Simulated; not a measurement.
Here is an input file for ThP, space group Fm-3m. Write the same calculation for the Python package.

```yaml
crystal:
  lattice:
    bravais: fcc
    a: 5.824
  space_group: 225
  atoms:
    - { symbol: Th, position: [0.5, 0.0, 0.0] }
    - { symbol: P, position: [0.0, 0.0, 0.0] }
  reduce_to_primitive: true
kpoints:
  mp_grid:
    kspacing: 0.3225806451612903
hamiltonian:
  xc: pbesol
  pseudopotentials:
    kind: paw
scf:
  occupations:
    method: fermi_dirac
output:
  write_density: true
  volumetric_format: npy
  populations: true
  elf: true
  bader: true
  eigenvalues: true
```

`thp_analyse.py`:
```python
"""Electronic structure of ThP, looked at from several sides."""

from pathlib import Path

import dft as az
import numpy as np
from pymatgen.core import Structure
from scipy.ndimage import map_coordinates


def main() -> None:
    crystal = (
        az.Lattice.fcc(5.824)
        .space_group(225)
        .atom("Th", [0.5, 0.0, 0.0])
        .atom("P", [0.0, 0.0, 0.0])
        .primitive()
    )

    setup = (
        crystal.calculation()
        .occupations("fermi_dirac")
        .pseudopotentials("paw")
        .functional("PBEsol")
        .kpoints(density=3.1)
        .populations()
        .density()
        .band_table()
        .bader_charges()
        .electron_localization_function()
        .output_files(volumetric_format="npy")
    )
    history = []
    out = setup.session().plan().execute(on_event=lambda event: history.append(event["data"]["dr2_ev"]) if event["event"] == "scf_iter" else None)
    data = out.report
    print("density residual by iteration (eV):", " ".join(f"{value:.1e}" for value in history[:40]))

    for key in ("converged", "n_iterations", "n_electrons", "n_kpoints", "n_pw", "n_symmetry_ops", "free_energy_ev", "fermi_energy_ev"):
        print(f"{key:18s} {data[key]}")

    files = Path(out.write_results("tables"))
    print((files / "populations.tsv").read_text())

    final = Structure(out.lattice.cell_ang, [s.symbol for s in out.lattice.sites], [s.position_frac for s in out.lattice.sites])
    # the grid holds the pseudo-density, which differs from the true one inside the cores
    rho = out.density()
    total = sum(channel.density_e_per_ang3 for channel in rho.channels[:2])
    grid_cell = np.asarray(rho.fft_grid_basis) @ out.lattice.cell_ang
    partner = min(final.get_neighbors(final[0], 5.0), key=lambda n: n.nn_distance)
    line = np.linspace(final[0].coords, partner.coords, 13)
    points = (line @ np.linalg.inv(grid_cell)) * rho.dims
    values = map_coordinates(total, points.T, order=3, mode="grid-wrap")
    print(f"from {final[0].specie} to {partner.specie}, {partner.nn_distance:.3f} A")
    for t, value in zip(np.linspace(0, partner.nn_distance, 13), values):
        print(f"{t:7.3f} A  {value:9.4f} e/A^3")

    # the band energy is the weighted sum of filled levels
    eps, occ = np.array(data["eigenvalues_ev"]), np.array(data["occupations"])
    wk = np.tile(data["kweights"], len(eps) // len(data["kweights"]))
    print(f"sum of w f eps = {wk @ (eps * occ).sum(axis=1):.4f} eV, reported band energy {data['components']['e_band']:.4f} eV")

    # count neighbours out to a fixed multiple of the shortest distance
    for index, (site, neighbours) in enumerate(zip(final, final.get_all_neighbors(5.5))):
        first = min(n.nn_distance for n in neighbours)
        shell = [n for n in neighbours if n.nn_distance < 1.1 * first]
        mean = sum(n.nn_distance for n in shell) / len(shell)
        print(f"atom {index} {site.specie.symbol}: {len(shell)} neighbours within 1.1 of the shortest distance, mean {mean:.3f} A")

    charges = out.bader_charges()
    for atom in charges.atoms:
        print(f"Bader charge {atom.symbol:2s} {atom.partial_charge_e:+.3f} e")

    # ELF is 0.5 in a uniform gas and nears 1 where pairs localise
    folder = Path(out.write_results("elf"))
    elf = np.load(folder / "elf.npy")
    peak = np.unravel_index(elf.argmax(), elf.shape)
    print(f"largest ELF {elf.max():.3f} at grid fractions", np.round(np.array(peak) / elf.shape, 3))
    for level in (0.2, 0.5, 0.7, 0.8, 0.9):
        print(f"share of the cell with ELF over {level}: {np.mean(elf > level):.3f}")


if __name__ == "__main__":
    main()
```

`python thp_analyse.py` gives:
```text
DeckWarning: basis.ecutwfc = 420 eV, auto-derived from the records' recommended cutoffs: set by Th (normal level)
density residual by iteration (eV): 4.7e-03 7.9e-04 2.7e-05 1.0e-06 8.3e-08 2.4e-09
converged          True
n_iterations       6
n_electrons        17.0
n_kpoints          16
n_pw               941
n_symmetry_ops     48
free_energy_ev     -13799.32055420255
fermi_energy_ev    13.118182902771581
# site	symbol	l	j	q
# orbitals = lowdin
# n_electrons = 17.000000
# spilling = 0.003457
# projection_atom_Th: [Xe 4f14 5d10] 5f0 6s2 6p6 6d2 7s2
0	Th	0_6S	-	1.941120
0	Th	0_7S	-	0.505797
0	Th	1_6P	-	5.962480
0	Th	2_6D	-	2.827724
0	Th	3_5F	-	0.579800
1	P	0_3S	-	1.391503
1	P	1_3P	-	3.732808

from Th to P, 2.912 A
  0.000 A     0.5711 e/A^3
  0.243 A     0.6829 e/A^3
  0.485 A     1.2723 e/A^3
  0.728 A     1.5276 e/A^3
  0.971 A     0.9654 e/A^3
  1.213 A     0.4595 e/A^3
  1.456 A     0.3048 e/A^3
  1.699 A     0.3514 e/A^3
  1.941 A     0.5249 e/A^3
  2.184 A     0.7118 e/A^3
  2.427 A     0.5578 e/A^3
  2.669 A     0.1583 e/A^3
  2.912 A     0.0270 e/A^3
sum of w f eps = -0.1911 eV, reported band energy -0.1911 eV
atom 0 Th: 6 neighbours within 1.1 of the shortest distance, mean 2.912 A
atom 1 P: 6 neighbours within 1.1 of the shortest distance, mean 2.912 A
Bader charge Th +1.737 e
Bader charge P  -1.737 e
largest ELF 0.847 at grid fractions [0.267 0.567 0.567]
share of the cell with ELF over 0.2: 0.680
share of the cell with ELF over 0.5: 0.352
share of the cell with ELF over 0.7: 0.215
share of the cell with ELF over 0.8: 0.091
share of the cell with ELF over 0.9: 0.000
```
(Warnings from the package without file and line.)

Reading the output:
- Total energies depend on the potentials; only differences at equal settings carry meaning. A total without «per atom» is that of the cell as typed.
- The computed bands are complete only to about 1.2 eV above the Fermi level.
- For a metal this k-point mesh is coarse: on a finer one energies can move by several to tens of meV an atom and pressures by half a GPa or more, differences at one mesh by less.
- An absolute Fermi energy rests on an arbitrary zero of the periodic potential and has no direct meaning.
- The fields are valence quantities on the plane-wave grid; their values near the nuclei depend on the potentials.
- The starting cell is as deposited in a crystallographic database; the results hold for this polymorph, which needn't be the stable one.
- Levels are Kohn-Sham eigenvalues on this mesh, without spin-orbit coupling.
- Run time: 9.7 s on 1 thread of Arm Neoverse V1 (shared host), peak memory 0.4 GiB.

(Lines on the test bed's own set-up are left out of the output.)
